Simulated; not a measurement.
# Cl₂FHMoOS: a spread of methods and bases

Aim: run Cl₂FHMoOS under a spread of inputs, and see what each costs and gives.

Computed with an electronic-structure code, Gaussian basis. Level: the settings change from run to run.

## 1. The relaxed structure

The structure was relaxed beforehand with PBE0-D4 in a triple-zeta def2 set. Mo takes a core potential in def2 sets; no spin-orbit term is included.

SMILES `[OH][Mo]([F])(=[S])([Cl])[Cl]`, 7 atoms, charge 0, spin multiplicity 1.

Atoms are counted from 1 here; the program's logs count them from 0.

Bond lengths: O1–Mo2 1.854 Å, O1–H7 0.964 Å, Mo2–F3 1.860 Å, Mo2–S4 2.063 Å, Mo2–Cl5 2.286 Å, Mo2–Cl6 2.282 Å. Angles: Mo2–O1–H7 124.9°, O1–Mo2–F3 86.2°, O1–Mo2–S4 104.0°, O1–Mo2–Cl5 88.3°, O1–Mo2–Cl6 152.1°, F3–Mo2–S4 107.9°, F3–Mo2–Cl5 146.9°, F3–Mo2–Cl6 83.4°, S4–Mo2–Cl5 105.2°, S4–Mo2–Cl6 103.7°, Cl5–Mo2–Cl6 86.5°.

As a file:

```xyz
7

O     0.8120   -0.1673   -1.3636
Mo   -0.0953   -0.1523    0.2527
F    -1.6188   -0.5436   -0.7393
S     0.5158   -1.8874    1.1854
Cl    1.3570    1.4581    0.9756
Cl   -1.6000    0.7474    1.7135
H     0.6904    0.4774   -2.0699
```

## 2. wB97M-V/def2-mTZVP

Set apart from the defaults: unrestricted orbitals.

Input file in.yaml:

```yaml
crystal:
  periodic: [false, false, false]
  atoms:
    - {symbol: O, position_ang: [0.812041, -0.167292, -1.363613]}
    - {symbol: Mo, position_ang: [-0.095280, -0.152320, 0.252725]}
    - {symbol: F, position_ang: [-1.618819, -0.543637, -0.739334]}
    - {symbol: S, position_ang: [0.515764, -1.887447, 1.185416]}
    - {symbol: Cl, position_ang: [1.357031, 1.458065, 0.975596]}
    - {symbol: Cl, position_ang: [-1.599974, 0.747355, 1.713525]}
    - {symbol: H, position_ang: [0.690437, 0.477378, -2.069914]}
basis:
  gaussian: {orbitals: def2-mTZVP}
magnetization: {spin_polarized: true, initial_magnetization: 0}
hamiltonian: {xc: {name: wB97M-V}}
output: {forces: true}
```

Started as:

```bash
$ dft run in.yaml --threads 8 --pin off --events-out ev --progress --plain --max-ram 18278MiB
```

What it wrote (excerpt; [...] marks lines left out):

```text
Functional definition: wB97M-V
  name "wB97M-V"
  cite "Mardirossian & Head-Gordon, J. Chem. Phys. 144, 214110 (2016) doi:10.1063/1.4952647"
  cite "Becke, J. Chem. Phys. 107, 8554 (1997) doi:10.1063/1.475007"
  cite "Vydrov & Van Voorhis, J. Chem. Phys. 133, 244103 (2010) doi:10.1063/1.3521275"
  # Of w^i u^j: cxij and so on, Table III.
[...]
  gx(w, u) = 1 - cx + cx01*u + cx10*w
  gss(w, u) = css00 + css04*u^4 + css10*w + css20*w^2 + css43*w^4*u^3
  gos(w, u) = cos00 + cos10*w + (cos20 + cos21*u)*w^2 + (cos60 + cos61*u)*w^6
[...]
      + integral(e_c_pw_mod_opposite_spin*gos(b97_w_opposite, b97_u_opposite)) + vv10(b, c)
1335 factors; integrals over basis functions are off by at most 9.5e-4 eV
359 factors; integrals over basis functions are off by at most 1.1e-5 eV
[...]
mean field -42518.28227372 eV, -1562.5180536324 hartree, gradient 8.5e-5 eV, S^2 0.000000; 1 other end points of the search recorded, 0 dependent functions left out
[...]
reference -42518.28234999 eV, -1562.5180564352 hartree; 41, 41 occupied and 104, 104 virtual orbitals, 1335 factors
Total energy: -42518.28234999 eV, -1562.5180564352 hartree
Atom 0 at     0.812041    -0.167292    -1.363613 Å, force     0.321829    -0.286423    -0.153817 eV/Å
Atom 1 at    -0.095280    -0.152320     0.252725 Å, force     0.304232    -0.237349     0.070907 eV/Å
Atom 2 at    -1.618819    -0.543637    -0.739334 Å, force    -0.517603    -0.147832    -0.304526 eV/Å
Atom 3 at     0.515764    -1.887447     1.185416 Å, force     0.021279    -0.084126     0.038119 eV/Å
Atom 4 at     1.357031     1.458065     0.975596 Å, force     0.321611     0.337564     0.157247 eV/Å
Atom 5 at    -1.599974     0.747355     1.713525 Å, force    -0.345933     0.188458     0.323886 eV/Å
Atom 6 at     0.690437     0.477378    -2.069914 Å, force    -0.105415     0.229707    -0.131816 eV/Å
Dipole moment:     0.277286    -0.126198    -0.308744 e Å
```

Wall time 14 s (8 threads of Arm Neoverse V1, shared host); peak memory 1 GiB.

Largest force 0.618 eV/Å, dipole 2.08 D, ⟨S²⟩ 0.000.

## 3. CCSD(T)/STO-3G

Options: atoms shaken by 0.08 Å, 4 DIIS vectors.

Input file in.yaml:

```yaml
crystal:
  periodic: [false, false, false]
  atoms:
    - {symbol: O, position_ang: [0.872214, -0.209820, -1.309108]}
    - {symbol: Mo, position_ang: [-0.220852, -0.206766, 0.318018]}
    - {symbol: F, position_ang: [-1.780772, -0.431081, -0.766103]}
    - {symbol: S, position_ang: [0.516743, -1.928287, 1.167349]}
    - {symbol: Cl, position_ang: [1.342638, 1.464954, 1.019888]}
    - {symbol: Cl, position_ang: [-1.597399, 0.718647, 1.611787]}
    - {symbol: H, position_ang: [0.699585, 0.387068, -2.118977]}
basis:
  gaussian: {orbitals: STO-3G}
hamiltonian: {xc: {name: HF}}
correlation: {method: ccsd_t, diis_vectors: 4}
```

Launched as before.

What it wrote (excerpt; [...] marks lines left out):

```text
Functional definition: HF
  name "HF"
  cite "Fock, Z. Phys. 61, 126 (1930) doi:10.1007/BF01340294"
  parent pbe
[...]
798 factors; integrals over basis functions are off by at most 1.7e-4 eV
[...]
mean field -147238.55730611 eV, -5410.9171791207 hartree, gradient 2.3e-6 eV, S^2 0.000000; 1 other end points of the search recorded, 0 dependent functions left out; unrestricted orbitals would lower it
31 core orbitals not correlated: weight in the atoms' cores, before any rotation towards them, 1.000 or more for the frozen orbitals, at most 0.000 for the correlated occupied ones
reference -147238.55730611 eV, -5410.9171791207 hartree; 24, 24 occupied and 10, 10 virtual orbitals, 798 factors
second order -11.15447616 eV of doubles, -0.00000000 eV of singles
cycle   1  -8.08524014 eV  change     3.1e0 eV  update   3.5e-1
[...]
cycle  16  -9.87639305 eV  change   -1.4e-5 eV  update   2.8e-5
perturbative correction -1.21889516 eV, -0.0447935710 hartree
Total energy: -147249.65259432 eV, -5411.3249234420 hartree
```

Run time: 1.9 s. Hardware: 8 threads of Arm Neoverse V1, shared host; peak memory 0.28 GiB.

T1 0.030.

## 4. BCCD(T)/def2-mTZVP

Set apart from the defaults: charge -1, multiplicity 2.

Input file in.yaml:

```yaml
crystal:
  periodic: [false, false, false]
  atoms:
    - {symbol: O, position_ang: [0.812041, -0.167292, -1.363613]}
    - {symbol: Mo, position_ang: [-0.095280, -0.152320, 0.252725]}
    - {symbol: F, position_ang: [-1.618819, -0.543637, -0.739334]}
    - {symbol: S, position_ang: [0.515764, -1.887447, 1.185416]}
    - {symbol: Cl, position_ang: [1.357031, 1.458065, 0.975596]}
    - {symbol: Cl, position_ang: [-1.599974, 0.747355, 1.713525]}
    - {symbol: H, position_ang: [0.690437, 0.477378, -2.069914]}
basis:
  gaussian: {orbitals: def2-mTZVP}
total_charge: -1
magnetization: {spin_polarized: true, initial_magnetization: 1}
hamiltonian: {xc: {name: HF}}
correlation: {method: bccd_t}
```

Launched as before.

What it wrote (excerpt; [...] marks lines left out):

```text
Functional definition: HF
  name "HF"
  cite "Fock, Z. Phys. 61, 126 (1930) doi:10.1007/BF01340294"
  parent pbe
[...]
1335 factors; integrals over basis functions are off by at most 9.5e-4 eV
[...]
mean field -42428.93005158 eV, -1559.2344200340 hartree, gradient 2.5e-6 eV, S^2 0.886068; 11 other end points of the search recorded, 0 dependent functions left out
determinant -42428.93005158 eV, -1559.2344200340 hartree, with singles and doubles -42460.85317228 eV, -1560.4075730812 hartree
determinant -42428.14071184 eV, -1559.2054123335 hartree, with singles and doubles -42459.99641449 eV, -1560.3760878131 hartree
determinant -42426.90239209 eV, -1559.1599049222 hartree, with singles and doubles -42457.36242812 eV, -1560.2792905997 hartree
determinant -42425.63213995 eV, -1559.1132240167 hartree, with singles and doubles -42456.37595554 eV, -1560.2430384008 hartree
17 core orbitals not correlated: weight in the atoms' cores, before any rotation towards them, 1.000 or more for the frozen orbitals, at most 0.000 for the correlated occupied ones
reference -42428.93005158 eV, -1559.2344200340 hartree; 25, 24 occupied and 103, 104 virtual orbitals, 1335 factors
second order -32.31938796 eV of doubles, -0.00000000 eV of singles
cycle   1  -31.73902531 eV  change    1.8e-1 eV  update   4.0e-2
[...]
cycle  14  -31.80513675 eV  change    1.2e-5 eV  update   6.0e-5
perturbative correction -1.62552860 eV, -0.0597370741 hartree
Total energy: -42462.36071693 eV, -1560.4629743252 hartree
```

Wall time 3.3 min (8 threads of Arm Neoverse V1, shared host); peak memory 4.3 GiB.

⟨S²⟩ 0.886. The spin excess of 0.14 shows a contaminated determinant.

## 5. rPW86-PBE/def2-TZVPD

Options: coordinates scaled by 1.05, rVV10 dispersion, relativity set to scalar.

Input file in.yaml:

```yaml
crystal:
  periodic: [false, false, false]
  atoms:
    - {symbol: O, position_ang: [0.852643, -0.175656, -1.431794]}
    - {symbol: Mo, position_ang: [-0.100044, -0.159936, 0.265361]}
    - {symbol: F, position_ang: [-1.699760, -0.570819, -0.776300]}
    - {symbol: S, position_ang: [0.541552, -1.981819, 1.244687]}
    - {symbol: Cl, position_ang: [1.424883, 1.530969, 1.024375]}
    - {symbol: Cl, position_ang: [-1.679973, 0.784722, 1.799201]}
    - {symbol: H, position_ang: [0.724959, 0.501247, -2.173409]}
basis:
  gaussian: {orbitals: def2-TZVPD}
hamiltonian: {xc: {name: rPW86-PBE}, dispersion: rvv10, pseudopotentials: {relativity: scalar}}
output: {forces: true}
```

Launched as before.

What it wrote (excerpt; [...] marks lines left out):

```text
Functional definition: rPW86-PBE+rVV10
  name "rPW86-PBE+rVV10"
  cite "Murray, Lee & Langreth, J. Chem. Theory Comput. 5, 2754 (2009) doi:10.1021/ct900365q"
  cite "Perdew, Burke & Ernzerhof, Phys. Rev. Lett. 77, 3865 (1996) doi:10.1103/PhysRevLett.77.3865"
  cite "Vydrov & Van Voorhis, J. Chem. Phys. 133, 244103 (2010) doi:10.1063/1.3521275"
  cite "Sabatini, Gorni & de Gironcoli, Phys. Rev. B 87, 041108(R) (2013) doi:10.1103/PhysRevB.87.041108"
  parent "pbe"
[...]
1593 factors; their error is unknown
[...]
mean field -42658.22639017 eV, -1567.6609050545 hartree, gradient 1.3e-5 eV, S^2 0.000000; 0 other end points of the search recorded, 0 dependent functions left out
[...]
reference -42658.22656650 eV, -1567.6609115343 hartree; 41, 41 occupied and 226, 226 virtual orbitals, 1593 factors
Total energy: -42658.22656650 eV, -1567.6609115343 hartree
Relativity: scalar
Atom 0 at     0.852643    -0.175656    -1.431794 Å, force    -0.665421     0.807671     0.079724 eV/Å
Atom 1 at    -0.100044    -0.159936     0.265361 Å, force    -0.024521    -0.323679    -0.081755 eV/Å
Atom 2 at    -1.699760    -0.570819    -0.776300 Å, force     1.060353     0.260156     0.722585 eV/Å
Atom 3 at     0.541552    -1.981819     1.244687 Å, force    -0.507947     1.463716    -0.809032 eV/Å
Atom 4 at     1.424883     1.530969     1.024375 Å, force    -0.719015    -0.805863    -0.342248 eV/Å
Atom 5 at    -1.679973     0.784722     1.799201 Å, force     0.783286    -0.484808    -0.735976 eV/Å
Atom 6 at     0.724959     0.501247    -2.173409 Å, force     0.073264    -0.917192     1.166702 eV/Å
Dipole moment:     0.247932    -0.058439    -0.292770 e Å
```

It took 8.5 s on 8 threads of Arm Neoverse V1, shared host; peak memory 0.63 GiB.

Largest force 1.748 eV/Å, dipole 1.86 D.

## 6. B97/ANO-RCC-VTZP

Input file in.yaml:

```yaml
crystal:
  periodic: [false, false, false]
  atoms:
    - {symbol: O, position_ang: [0.812041, -0.167292, -1.363613]}
    - {symbol: Mo, position_ang: [-0.095280, -0.152320, 0.252725]}
    - {symbol: F, position_ang: [-1.618819, -0.543637, -0.739334]}
    - {symbol: S, position_ang: [0.515764, -1.887447, 1.185416]}
    - {symbol: Cl, position_ang: [1.357031, 1.458065, 0.975596]}
    - {symbol: Cl, position_ang: [-1.599974, 0.747355, 1.713525]}
    - {symbol: H, position_ang: [0.690437, 0.477378, -2.069914]}
basis:
  gaussian: {orbitals: ANO-RCC-VTZP}
hamiltonian: {xc: {name: B97}}
output: {forces: true}
```

The command is unchanged.

What it wrote (excerpt; [...] marks lines left out):

```text
Functional definition: B97
  name "B97"
  cite "Becke, J. Chem. Phys. 107, 8554 (1997) doi:10.1063/1.475007"
[...]
      + integral(e_c_pw_opposite_spin*poly(b97_u_opposite, cos0, cos1, cos2))
1623 factors; integrals over basis functions are off by at most 1.0e-3 eV
[...]
mean field -150933.91775320 eV, -5546.7191707460 hartree, gradient 3.4e-5 eV, S^2 0.000000; 0 other end points of the search recorded, 0 dependent functions left out
[...]
reference -150933.91779819 eV, -5546.7191723995 hartree; 55, 55 occupied and 189, 189 virtual orbitals, 1623 factors
Total energy: -150933.91779819 eV, -5546.7191723995 hartree
Relativity: scalar
Atom 0 at     0.812041    -0.167292    -1.363613 Å, force     0.182746    -0.001985    -0.341879 eV/Å
Atom 1 at    -0.095280    -0.152320     0.252725 Å, force    -0.072598     0.190302    -0.034821 eV/Å
Atom 2 at    -1.618819    -0.543637    -0.739334 Å, force    -0.268428    -0.075486    -0.186228 eV/Å
Atom 3 at     0.515764    -1.887447     1.185416 Å, force     0.166171    -0.488275     0.251832 eV/Å
Atom 4 at     1.357031     1.458065     0.975596 Å, force     0.232342     0.244835     0.100163 eV/Å
Atom 5 at    -1.599974     0.747355     1.713525 Å, force    -0.243034     0.131765     0.221047 eV/Å
Atom 6 at     0.690437     0.477378    -2.069914 Å, force     0.002802    -0.001156    -0.010114 eV/Å
Dipole moment:     0.235822    -0.047080    -0.298297 e Å
```

It took 21 s on 8 threads of Arm Neoverse V1, shared host; peak memory 1.1 GiB.

Largest force 0.574 eV/Å, dipole 1.84 D.

## 7. r2SCAN0/STO-3G

Set apart from the defaults: unrestricted orbitals, D3(BJ) dispersion, the search for lower states set to full.

in.yaml, as its differences from that of step 6:

```diff
@@ -11,4 +11,6 @@
 basis:
-  gaussian: {orbitals: ANO-RCC-VTZP}
-hamiltonian: {xc: {name: B97}}
+  gaussian: {orbitals: STO-3G}
+magnetization: {spin_polarized: true, initial_magnetization: 0}
+hamiltonian: {xc: {name: r2SCAN0}, dispersion: d3bj}
+scf: {lower_state_search: full}
 output: {forces: true}
```

Same command.

What it wrote (excerpt; [...] marks lines left out):

```text
Warning: the engine holds no damping parameters fitted to this dispersion correction and functional, so the run takes those fitted to r2scan0 beside the three-body term, which d3bj leaves out (hamiltonian.dispersion, under Limitations)
Functional definition: r2SCAN0
  name "r2SCAN0"
  cite "Bursch, Neugebauer, Ehlert & Grimme, J. Chem. Phys. 156, 134105 (2022) doi:10.1063/5.0086040"
  cite "Furness, Kaplan, Ning, Perdew & Sun, J. Phys. Chem. Lett. 11, 8208 (2020) doi:10.1021/acs.jpclett.0c02405"
  cite "Furness, Kaplan, Ning, Perdew & Sun, J. Phys. Chem. Lett. 11, 9248 (2020) doi:10.1021/acs.jpclett.0c03077"
  parent r2scan
[...]
801 factors; integrals over basis functions are off by at most 1.8e-4 eV
[...]
mean field -147364.01826009 eV, -5415.5277841393 hartree, gradient 4.5e-5 eV, S^2 0.000000; 5 other end points of the search recorded, 0 dependent functions left out
[...]
reference -147364.01826443 eV, -5415.5277842987 hartree; 55, 55 occupied and 10, 10 virtual orbitals, 801 factors
Total energy: -147364.12162435 eV, -5415.5315827055 hartree
Atom 0 at     0.812041    -0.167292    -1.363613 Å, force    -0.571299    -1.904060     3.649861 eV/Å
Atom 1 at    -0.095280    -0.152320     0.252725 Å, force    -0.933194    -2.451224    -2.416443 eV/Å
Atom 2 at    -1.618819    -0.543637    -0.739334 Å, force     2.824834     0.722227     1.845434 eV/Å
Atom 3 at     0.515764    -1.887447     1.185416 Å, force    -0.750450     1.848708    -1.138536 eV/Å
Atom 4 at     1.357031     1.458065     0.975596 Å, force    -0.172842    -0.043375    -0.168759 eV/Å
Atom 5 at    -1.599974     0.747355     1.713525 Å, force     0.047370    -0.006511    -0.100538 eV/Å
Atom 6 at     0.690437     0.477378    -2.069914 Å, force    -0.444418     1.834235    -1.671018 eV/Å
Dipole moment:     0.087023    -0.454127    -0.768078 e Å
```

Wall time 7.5 s (8 threads of Arm Neoverse V1, shared host); peak memory 0.44 GiB.

Largest force 4.156 eV/Å, dipole 4.31 D, ⟨S²⟩ 0.000.

## 8. PBE-QIDH/def2-TZVP

Options: charge -1, multiplicity 2.

in.yaml, as its differences from that of step 7:

```diff
@@ -11,6 +11,5 @@
 basis:
-  gaussian: {orbitals: STO-3G}
-magnetization: {spin_polarized: true, initial_magnetization: 0}
-hamiltonian: {xc: {name: r2SCAN0}, dispersion: d3bj}
-scf: {lower_state_search: full}
-output: {forces: true}
+  gaussian: {orbitals: def2-TZVP}
+total_charge: -1
+magnetization: {spin_polarized: true, initial_magnetization: 1}
+hamiltonian: {xc: {name: PBE-QIDH}}
```

The command is unchanged.

What it wrote (excerpt; [...] marks lines left out):

```text
Functional definition: PBE-QIDH
  name "PBE-QIDH"
  cite "Brémond, Sancho-García, Pérez-Jiménez & Adamo, J. Chem. Phys. 141, 031101 (2014) doi:10.1063/1.4890314"
  cite "Perdew, Burke & Ernzerhof, Phys. Rev. Lett. 77, 3865 (1996) doi:10.1103/PhysRevLett.77.3865"
[...]
1450 factors; integrals over basis functions are off by at most 1.3e-3 eV
[...]
mean field -42485.38154176 eV, -1561.3089740339 hartree, gradient 7.9e-6 eV, S^2 0.782831; 4 other end points of the search recorded, 0 dependent functions left out
17 core orbitals not correlated: weight in the atoms' cores, before any rotation towards them, 1.000 or more for the frozen orbitals, at most 0.000 for the correlated occupied ones
reference -42485.38156000 eV, -1561.3089747040 hartree; 25, 24 occupied and 177, 178 virtual orbitals, 1450 factors
second order -47.39802397 eV of doubles, -0.00000000 eV of singles
Total energy: -42501.18090132 eV, -1561.8895897885 hartree
```

Run time: 12 s. Hardware: 8 threads of Arm Neoverse V1, shared host; peak memory 0.87 GiB.

⟨S²⟩ 0.783.

## 9. All runs side by side

```tsv
level	charge	multiplicity	geometry	functions	energy (eV)	time
wB97M-V/def2-mTZVP	0	1	relaxed	145	-42518.282	14 s
CCSD(T)/STO-3G	0	1	shaken	65	-147249.653	1.9 s
BCCD(T)/def2-mTZVP	-1	2	relaxed	145	-42462.361	3.3 min
rPW86-PBE/def2-TZVPD	0	1	scaled	267	-42658.227	8.5 s
B97/ANO-RCC-VTZP	0	1	relaxed	244	-150933.918	21 s
r2SCAN0/STO-3G	0	1	relaxed	65	-147364.122	7.5 s
PBE-QIDH/def2-TZVP	-1	2	relaxed	219	-42501.181	12 s
```

## 10. What came out

| quantity | value |
| --- | --- |
| runs | 7 |
| quickest | CCSD(T)/STO-3G, 1.9 s |
| slowest | BCCD(T)/def2-mTZVP, 3.3 min |
| spread of total energies, same state and geometry | 108415.6 eV |
| dipole, same state and geometry | 1.84 to 4.31 D |

In words: BCCD(T)/def2-mTZVP took 107 times as long as CCSD(T)/STO-3G. The jobs differ in tasks and options as well as level. Total energies at one charge and spin differ by 108416 eV between levels, so only differences within one level mean anything. Some of these runs are scalar-relativistic and others not, which shifts the totals of all-electron atoms past neon by eV; core potentials, where a basis has them, take the core out of the total altogether. At that geometry and state the dipole changes by 134 % between the lowest and highest value.
